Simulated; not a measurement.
# Ga2I3: one candidate structure, part 3 of 4

Where does Ga2I3 go from the start given, structure listed in a database for this formula (P2_1/c, No. 14)?

DFT PBE, scalar-relativistic, plane waves, PAW. The steps go on from the part before.

**4. Relaxing again on a mesh for the new cell**

File input.yaml:

```yaml
crystal:
  lattice:
    - [8.0155329873, 0.0, 0.2129487495]
    - [0.0, 8.5317721251, 0.0]
    - [-7.3029305994, 0.0, 12.5680230472]
  atoms:
    - { symbol: Ga, position: [0.1248549307, 0.4128220539, 0.5622727886] }
    - { symbol: Ga, position: [0.7065783366, 0.0804892842, 0.1838879318] }
    - { symbol: Ga, position: [0.2934216634, 0.5804892842, 0.3161120682] }
    - { symbol: Ga, position: [0.1248549307, 0.0871779461, 0.0622727886] }
    - { symbol: Ga, position: [0.8751450693, 0.9128220539, 0.9377272114] }
    - { symbol: Ga, position: [0.2934216634, 0.9195107158, 0.8161120682] }
    - { symbol: Ga, position: [0.7065783366, 0.4195107158, 0.6838879318] }
    - { symbol: Ga, position: [0.8751450693, 0.5871779461, 0.4377272114] }
    - { symbol: I, position: [0.3805114219, 0.9449710953, 0.234238481] }
    - { symbol: I, position: [0.6194885781, 0.4449710953, 0.265761519] }
    - { symbol: I, position: [0.6732329745, 0.7108056999, 0.5219986278] }
    - { symbol: I, position: [0.6732329745, 0.7891943001, 0.0219986278] }
    - { symbol: I, position: [0.3805114219, 0.5550289047, 0.734238481] }
    - { symbol: I, position: [0.9835589194, 0.3209701872, 0.1207883756] }
    - { symbol: I, position: [0.6194885781, 0.0550289047, 0.765761519] }
    - { symbol: I, position: [0.0164410806, 0.8209701872, 0.3792116244] }
    - { symbol: I, position: [0.9835589194, 0.1790298128, 0.6207883756] }
    - { symbol: I, position: [0.3267670255, 0.2891943001, 0.4780013722] }
    - { symbol: I, position: [0.3267670255, 0.2108056999, 0.9780013722] }
    - { symbol: I, position: [0.0164410806, 0.6790298128, 0.8792116244] }
basis:
  ecutwfc: 420
kpoints:
  mp_grid: { grid: [4, 4, 2] }
hamiltonian:
  xc: pbe
scf:
  occupations: { method: gaussian, width: 0.02 }
output:
  forces: true
  stress: true
  eigenvalues: true
  write_density: true
  write_potential: true
  elf: true
  volumetric_format: npy
relax:
  adjacent_minimum: "off"
  f_tol: 0.01
  max_steps: 80
  cell: { stress_tol: 0.05 }
```

The run is started by

```bash
$ dft run input.yaml --threads 4 --pin off --max-ram 10240MiB --backend cpu --events-out ev --progress --plain --runs-dir out
```

Output:

```text
Warning: RAYON_NUM_THREADS=4 ignored (pool sized by the plan → 4); use --threads N
Engine: dft, x86_64-unknown-linux-gnu
Pseudopotentials: kind: paw
Pseudopotential: Ga, paw, valence charge 13, recommended cutoff 420 eV (normal), Ga.paw
Pseudopotential: I, paw, valence charge 17, recommended cutoff 420 eV (normal), I.paw
Functional definition: PBE
  parameter kappa = 0.804
  parameter beta = 0.06672455060314922
  exchange = pbe_x(kappa = kappa, mu = beta*pi^2/3)
  correlation = pbe_c(beta = beta)
Crystal: 20 atoms, lattice volume = 872.754 Å³
Basis set: ecut = 420 eV, 17073 PW (Γ), exchange–correlation on 108×120×200 points (8 copies of the dense FFT grid, shifted against one another)
Bands: 185, of which v1, the nominal top of the filled ones, is band 154 counted from 1 (153 counted from 0)
Symmetry: 4 space group operations
Space group: P21/c (ITA 14), of the structure as read, at distance tolerance 9.6e-5 Å
k-points: 18 of 32
Non-local potential: Ga, projectors of the file, l = 0: 2, l = 1: 2, l = 2: 3, l = 3: 1
Non-local potential: I, projectors of the file, l = 0: 2, l = 1: 2, l = 2: 2, l = 3: 2
PAW form: soft (Blöchl's): semilocal exchange-correlation on the pseudo side does not see the compensation charge
PAW one-centre angular grid: Ga, 590 points (default); XC on 64 Gauss nodes
PAW one-centre angular grid: I, 590 points (default); XC on 64 Gauss nodes
Initial density: superposition of atomic densities (neutral atoms: chi_scale 0, normalization atom), corrected by the library's trained network
Initial wavefunctions: pseudopotential atomic-orbital guess
Functional: x = pbe(κ = 0.804, μ = 0.2195149727645171), c = pbe(β = 0.06672455060314922)
SCF iter   1: F=—  HF=-120428.069694 eV  |F-HF|=—  |Δ(HF+E_count)|=         —  Δρ=1.76e-3  dr2=4.43e-2  ethr=1.77e-3  ⟨swp⟩=6.2  Hψ=12621  notcnv=0  defer=182
preconditioner: auto → Resta (q_TF=auto, 2.294 Å⁻¹)  ε∞=2.8  [insulator: Δε(μ)=2.101 eV  Ē_g=13.012 eV  σ=0.020 eV  W_gap=1.00  n_scr=174 (ndim 8)  ℏωp=17.2 eV  f_vac=0.226  D(μ)=0.00/eV (n_scr^D=0)  ε∞_Penn≈2.8]
SCF iter   2: F=—  HF=-120428.055125 eV  |F-HF|=—  |Δ(HF+E_count)|=   1.46e-2  Δρ=8.45e-4  dr2=9.80e-3  ethr=1.44e-5  ⟨swp⟩=2.7  Hψ=6721  notcnv=0  defer=459
SCF iter   3: F=—  HF=-120428.055764 eV  |F-HF|=—  |Δ(HF+E_count)|=   6.39e-4  Δρ=3.20e-4  dr2=9.52e-4  ethr=3.18e-6  ⟨swp⟩=2.4  Hψ=5753  notcnv=0  defer=459
SCF iter   4: F=—  HF=-120428.055880 eV  |F-HF|=—  |Δ(HF+E_count)|=   1.16e-4  Δρ=1.15e-4  dr2=1.65e-4  ethr=3.09e-7  ⟨swp⟩=2.0  Hψ=5643  notcnv=0  defer=459
SCF iter   5: F=—  HF=-120428.056068 eV  |F-HF|=—  |Δ(HF+E_count)|=   1.88e-4  Δρ=5.17e-5  dr2=2.52e-5  ethr=5.37e-8  ⟨swp⟩=2.0  Hψ=5643  notcnv=0  defer=459
SCF iter   6: F=—  HF=-120428.056107 eV  |F-HF|=—  |Δ(HF+E_count)|=   3.85e-5  Δρ=2.33e-5  dr2=4.28e-6  ethr=8.18e-9  ⟨swp⟩=2.0  Hψ=4586  notcnv=0  defer=459
SCF iter   7: F=—  HF=-120428.056111 eV  |F-HF|=—  |Δ(HF+E_count)|=   4.89e-6  Δρ=6.77e-6  dr2=6.57e-7  ethr=1.39e-9  ⟨swp⟩=2.0  Hψ=4563  notcnv=0  defer=459
SCF iter   8: F=-120428.056113 eV  HF=-120428.056113 eV  |F-HF|=9.89e-8  |Δ(HF+E_count)|=   1.22e-6  Δρ=1.97e-6  dr2=5.00e-8  ethr=3.25e-11  ⟨swp⟩=17.1  Hψ=28542  notcnv=0
SCF 1 converged in 8 iterations: F = -120428.056113 eV  dr2 = 5.00e-8
relax step   1: F+E_penalty+E_count = -120428.05611273 eV  Δ(F+E_penalty+E_count) = +0.000e0 eV  max|allowed force component| = 5.353e-3 eV/Å  Δτ_max = 0.0000 Å  P = +0.007 GPa  Ω = 872.754 Å³  (8 SCF iters, dr2 threshold 1.00e-7 eV, accepted)
Initial density: handed on by an earlier stage of this run
Initial wavefunctions: pseudopotential atomic-orbital guess (no wavefunctions were taken with the density)
iter 1 solved again at ethr=3.22e-7 eV; its pass at ethr=3.10e-3 eV (dr2=9.92e-4 eV) is discarded
SCF iter   1: F=—  HF=-120428.056076 eV  |F-HF|=—  |Δ(HF+E_count)|=         —  Δρ=2.20e-6  dr2=7.37e-8  ethr=3.22e-7  ⟨swp⟩=5.5  Hψ=22457  notcnv=0
eigensolver tolerance schedule: the retry pair's looser diagonalisation over-reported the residual by 13458.71 of it (diagonalisation noise at an unbounded share of the residual, at the tolerance the schedule requests for it); recorded, not acted on — ethr = c·dr2/N_el stays at c = 1.0e-1
preconditioner: auto → Resta (q_TF=auto, 2.294 Å⁻¹)  ε∞=2.8  [insulator: Δε(μ)=2.080 eV  Ē_g=13.022 eV  σ=0.020 eV  W_gap=1.00  n_scr=174 (ndim 8)  ℏωp=17.2 eV  f_vac=0.223  D(μ)=0.00/eV (n_scr^D=0)  ε∞_Penn≈2.8]
SCF iter   2: F=—  HF=-120428.056113 eV  |F-HF|=—  |Δ(HF+E_count)|=   3.71e-5  Δρ=1.19e-6  dr2=2.34e-8  ethr=2.39e-11  ⟨swp⟩=3.9  Hψ=7879  notcnv=0
SCF iter   3: F=—  HF=-120428.056113 eV  |F-HF|=—  |Δ(HF+E_count)|=   3.42e-8  Δρ=7.09e-7  dr2=8.84e-9  ethr=7.59e-12  ⟨swp⟩=2.0  Hψ=4032  notcnv=0
SCF iter   4: F=—  HF=-120428.056113 eV  |F-HF|=—  |Δ(HF+E_count)|=   2.89e-8  Δρ=2.67e-7  dr2=8.58e-10  ethr=2.87e-12  ⟨swp⟩=2.0  Hψ=4662  notcnv=0
SCF iter   5: F=—  HF=-120428.056113 eV  |F-HF|=—  |Δ(HF+E_count)|=  1.75e-10  Δρ=1.48e-7  dr2=2.94e-10  ethr=1.00e-12  ⟨swp⟩=9.7  Hψ=18561  notcnv=0
SCF iter   6: F=-120428.056113 eV  HF=-120428.056113 eV  |F-HF|=5.82e-11  |Δ(HF+E_count)|=  2.91e-11  Δρ=5.94e-8  dr2=4.44e-11  ethr=1.00e-12  ⟨swp⟩=6.0  Hψ=14091  notcnv=0
SCF 2 converged in 6 iterations: F = -120428.056113 eV  dr2 = 4.44e-11
relax step   2: F+E_penalty+E_count = -120428.05611275 eV  Δ(F+E_penalty+E_count) = -2.663e-8 eV  max|allowed force component| = 5.330e-3 eV/Å  Δτ_max = 0.0000 Å  P = +0.007 GPa  Ω = 872.754 Å³  stress off target by 2.15e-2 GPa  SCF on the basis re-selected at this cell (its energy is not comparable with the rows above)  (6 SCF iters)
basis re-selected at this cell: Δ(F+E_penalty+E_count) = -2.663e-8 eV, ΔP = +0.000 GPa vs the last step (what re-selecting the basis moved, of the pressure what is left beyond the Pulay correction that the steps carried, after the strain that the cell walked since its last selection, with what the two solves' SCF thresholds leave and, on support functions, any second-order correction that the steps lacked; it is no measure of the basis error at this ecutwfc). This SCF's stress stands 2.15e-2 GPa from its target on what of the cell is left free (relax.cell.stress_tol is 5.00e-2 GPa) and its largest allowed force component is 5.33e-3 eV/Å (relax.f_tol is 1.00e-2 eV/Å): within both
SCF converged after 6 iterations
Free energy (F): -120428.056113 eV
Harris-Foulkes:  -120428.056113 eV  (|F-HF|=5.82e-11)
Internal energy: -120428.056113 eV  (E = F + TS)
E sigma→0 (E₀):  -120428.056113 eV
Fermi energy:    4.048264 eV
--- Per-component energies (eV) ---
  E_band       = -5950.080879
  E_kinetic    = 3163.788115
  E_local      = -47868.879796  (includes V_loc(G=0)·N_el)
  E_nonlocal   = 2285.816318
  E_hartree    = 23345.966429
  E_xc         = -2079.875090
  E_vxc        = -1990.102046  (∫ρ·V_xc dr)
  E_paw        = -73672.792824  (= ΣΔE_a)
  E_vpaw       = -8232.635020  (= ΣTr[D̂ρ^β])
  E_aug_tail   = -0.000959  (compensation charges beyond the density's cutoff)
  E_ewald      = -25602.078306
  E_smearing   = -0.000000  (= −TS)
  E_closure    = -0.000000  (closes the sum)
  Σ components = -120428.056113   (vs F -120428.056113, Δ=0.00e0)
--- Forces (eV/Å), atoms counted from 1 ---
  atom   1  Ga     0.00493991     0.00100122    -0.00153040
  atom   2  Ga    -0.00017517    -0.00304771    -0.00079255
  atom   3  Ga     0.00017517    -0.00304771     0.00079255
  atom   4  Ga     0.00493991    -0.00100122    -0.00153040
  atom   5  Ga    -0.00493991     0.00100122     0.00153040
  atom   6  Ga     0.00017517     0.00304771     0.00079255
  atom   7  Ga    -0.00017517     0.00304771    -0.00079255
  atom   8  Ga    -0.00493991    -0.00100122     0.00153040
  atom   9  I     -0.00019626     0.00239118    -0.00374761
  atom  10  I      0.00019626     0.00239118     0.00374761
  atom  11  I      0.00208352    -0.00532993    -0.00228359
  atom  12  I      0.00208352     0.00532993    -0.00228359
  atom  13  I     -0.00019626    -0.00239118    -0.00374761
  atom  14  I     -0.00305010     0.00528493     0.00137077
  atom  15  I      0.00019626    -0.00239118     0.00374761
  atom  16  I      0.00305010     0.00528493    -0.00137077
  atom  17  I     -0.00305010    -0.00528493     0.00137077
  atom  18  I     -0.00208352     0.00532993     0.00228359
  atom  19  I     -0.00208352    -0.00532993     0.00228359
  atom  20  I      0.00305010    -0.00528493    -0.00137077
  max |Σ_I F_I| component: 1.73e-18 eV/Å
--- Stress (GPa, compression-positive) ---
        0.002058      -0.000000       0.007228
       -0.000000      -0.000612      -0.000000
        0.007228      -0.000000       0.018862
  P = ⅓ Tr σ = 0.0068 GPa (0.068 kbar)
--- Band table (eV; the first three rows and the last of 18) ---
  k-point 0: bands = ["-41.2418", "-41.2418", "-41.2418", "-41.2418", "-41.2089", "-41.2089", "-41.2089", "-41.2089", "-41.1993", "-41.1993", "-41.1992", "-41.1992", "-41.1528", "-41.1528", "-41.1528", "-41.1528", "-41.1274", "-41.1274", "-41.1274", "-41.1274", "-41.1028", "-41.1028", "-41.1028", "-41.1028", "-41.1024", "-41.1024", "-41.1023", "-41.1023", "-41.0831", "-41.0831", "-41.0831", "-41.0831", "-41.0720", "-41.0719", "-41.0719", "-41.0719", "-41.0378", "-41.0377", "-41.0377", "-41.0377", "-41.0077", "-41.0077", "-41.0077", "-41.0077", "-40.9865", "-40.9865", "-40.9865", "-40.9865", "-40.9830", "-40.9830", "-40.9830", "-40.9830", "-40.8955", "-40.8955", "-40.8955", "-40.8955", "-40.8939", "-40.8939", "-40.8939", "-40.8939", "-11.4790", "-11.4790", "-11.3968", "-11.3966", "-11.3915", "-11.3915", "-11.3654", "-11.3648", "-11.3608", "-11.3605", "-11.3043", "-11.3043", "-11.3018", "-11.3018", "-11.1895", "-11.1894", "-11.1853", "-11.1851", "-11.0900", "-11.0899", "-10.8089", "-10.8084", "-10.8042", "-10.8029", "-10.8015", "-10.8012", "-10.8003", "-10.7995", "-10.7993", "-10.7986", "-10.7970", "-10.7965", "-10.7952", "-10.7950", "-10.7950", "-10.7948", "-10.7923", "-10.7922", "-10.7922", "-10.7921", "-9.1724", "-9.0058", "-8.9506", "-8.8398", "-8.6098", "-8.5936", "-8.5846", "-8.5410", "-8.5042", "-8.4976", "-8.4806", "-8.4622", "-3.2578", "-3.1720", "-1.9687", "-1.8188", "-1.5508", "-1.4193", "-1.0974", "-1.0001", "0.0791", "0.0818", "0.2429", "0.3167", "0.3601", "0.3785", "0.7952", "0.8284", "0.8483", "0.8940", "1.1169", "1.1412", "1.1818", "1.2758", "1.3762", "1.5396", "1.5464", "1.5597", "1.7545", "1.7587", "1.8283", "1.8594", "2.0112", "2.0454", "2.0558", "2.1260", "2.1283", "2.1932", "2.2938", "2.3632", "2.5425", "2.6426", "2.9310", "2.9863", "5.1966", "5.2595", "5.9223", "6.0149", "6.3707", "6.4559", "6.5437", "6.6163", "6.6542", "6.7296", "6.7819", "7.0522", "7.0733", "7.1914", "7.2492", "7.3900", "7.4978", "7.5736", "7.6863", "7.8311", "8.4054", "8.6330", "8.7757", "8.8643", "9.0275", "9.3102", "9.3389", "9.5747", "9.6937", "9.8153", "9.8549"]
[... 3 lines left out ...]
--- Relaxed structure (1 steps of the walk, 1 accepted, 1 SCFs on fresh bases) ---
  F+E_penalty+E_count = -120428.05611275 eV   max|allowed force component| = 5.330e-3 eV/Å   (the final SCF, on the basis selected at the relaxed cell)
  cell:  # Å, volume = 872.7538 Å³
    - [8.0155329873, 0.0, 0.2129487495]
    - [0.0, 8.5317721251, 0.0]
    - [-7.3029305994, 0.0, 12.5680230472]
  atoms:
    - { symbol: Ga, position: [0.12485493070000009, 0.4128220539, 0.5622727886] }
    - { symbol: Ga, position: [0.7065783366, 0.08048928419999998, 0.1838879318] }
    - { symbol: Ga, position: [0.2934216634, 0.5804892841999999, 0.3161120682] }
    - { symbol: Ga, position: [0.1248549307, 0.0871779461, 0.06227278859999999] }
    - { symbol: Ga, position: [0.8751450693, 0.9128220538999999, 0.9377272114] }
    - { symbol: Ga, position: [0.29342166340000014, 0.9195107158, 0.8161120682] }
    - { symbol: Ga, position: [0.7065783365999999, 0.41951071579999993, 0.6838879317999998] }
    - { symbol: Ga, position: [0.8751450692999999, 0.5871779461, 0.4377272113999999] }
    - { symbol: I, position: [0.3805114218999999, 0.9449710952999999, 0.234238481] }
    - { symbol: I, position: [0.6194885781, 0.44497109529999995, 0.265761519] }
    - { symbol: I, position: [0.6732329745, 0.7108056999, 0.5219986278] }
    - { symbol: I, position: [0.6732329744999999, 0.7891943000999999, 0.021998627799999997] }
    - { symbol: I, position: [0.3805114219000001, 0.5550289047, 0.734238481] }
    - { symbol: I, position: [0.9835589194, 0.3209701871999999, 0.1207883756] }
    - { symbol: I, position: [0.6194885781, 0.05502890469999999, 0.7657615189999999] }
    - { symbol: I, position: [0.016441080600000046, 0.8209701872, 0.3792116244] }
    - { symbol: I, position: [0.9835589193999998, 0.1790298128, 0.6207883755999999] }
    - { symbol: I, position: [0.3267670255, 0.2891943001, 0.4780013722] }
    - { symbol: I, position: [0.32676702550000014, 0.2108056999, 0.9780013721999999] }
    - { symbol: I, position: [0.016441080600000046, 0.6790298127999999, 0.8792116243999999] }
```

Wall time 74 s (4 threads of Intel Xeon 6975P-C (Granite Rapids), shared host); peak memory 4.2 GiB.

The steps of the relaxation:

```
step  E - E(step 1) (eV/cell)  largest force component (eV/Å)  pressure (GPa)  volume (Å³)
   1                   0.0000                          0.0054            0.01       872.75
   2                   0.0000                          0.0053            0.01       872.75
```

Step 1 is the start. Step 2 repeats the geometry before it on a plane-wave basis chosen anew for that cell, so its energy need not be comparable with the rows above.

|  | before | after | change |
| --- | --- | --- | --- |
| a (Å) | 8.018 | 8.018 | 0.0 % |
| b (Å) | 8.532 | 8.532 | 0.0 % |
| c (Å) | 14.536 | 14.536 | 0.0 % |
| volume (Å³/atom) | 43.64 | 43.64 | 0.0 % |
| shortest distance (Å) | 2.455 | 2.455 | 0.0 % |
| space group (0.01 Å) | P2_1/c | P2_1/c | same |

The run keeps the 4 symmetry operations of the start, so it could not have lowered the symmetry.

Density in a lattice plane of the grid's cell (edges 8.02 and 14.54 Å, at 0.080 of the third edge), which holds Ga.

Ten even steps from ' ' (0.00 e/Å³) to '@' (25.67 e/Å³):
```
                            
                            
                            
                  ::        
                ----        
                            
                            
                            
                            
                            
                            
                            
                            
                            
                            
                    @@..    
                  ....      
    ..                      
  --##                      
                            
```
Columns run along the first of these edges and rows up along the second, over one cell in 14 and 20 even steps from the bottom left corner. Atoms in the plane (fractional): Ga at (0.71, 0.18), Ga at (0.12, 0.06).

ELF in the same plane.

Values, 12 rows by 6 columns:
```
0.16 0.54 0.66 0.03 0.14 0.23
0.01 0.09 0.24 0.49 0.60 0.59
0.16 0.15 0.07 0.65 0.43 0.37
0.67 0.68 0.07 0.70 0.60 0.21
0.73 0.25 0.02 0.02 0.01 0.76
0.22 0.02 0.57 0.13 0.03 0.66
0.04 0.05 0.22 0.01 0.00 0.00
0.03 0.01 0.24 0.69 0.03 0.07
0.03 0.06 0.75 0.71 0.35 0.40
0.09 0.25 0.60 0.15 0.08 0.39
0.26 0.03 0.22 0.20 0.29 0.03
0.39 0.28 0.68 0.46 0.01 0.10
```
Columns run along the first of these edges and rows up along the second, over one cell in 6 and 12 even steps from the bottom left corner. Atoms in the plane (fractional): Ga at (0.71, 0.18), Ga at (0.12, 0.06).

Both are smooth fields of the valence electrons: close to the nuclei they are not physical.

Maxima of ELF outside the ion cores: 0.84 beside I, off the lines to its neighbours, 1.4 Å from I; 0.73 on the Ga–Ga line, 1.3 Å from Ga; 0.73 between the atoms, 1.3 Å from Ga.

[end of part 3 of 4]
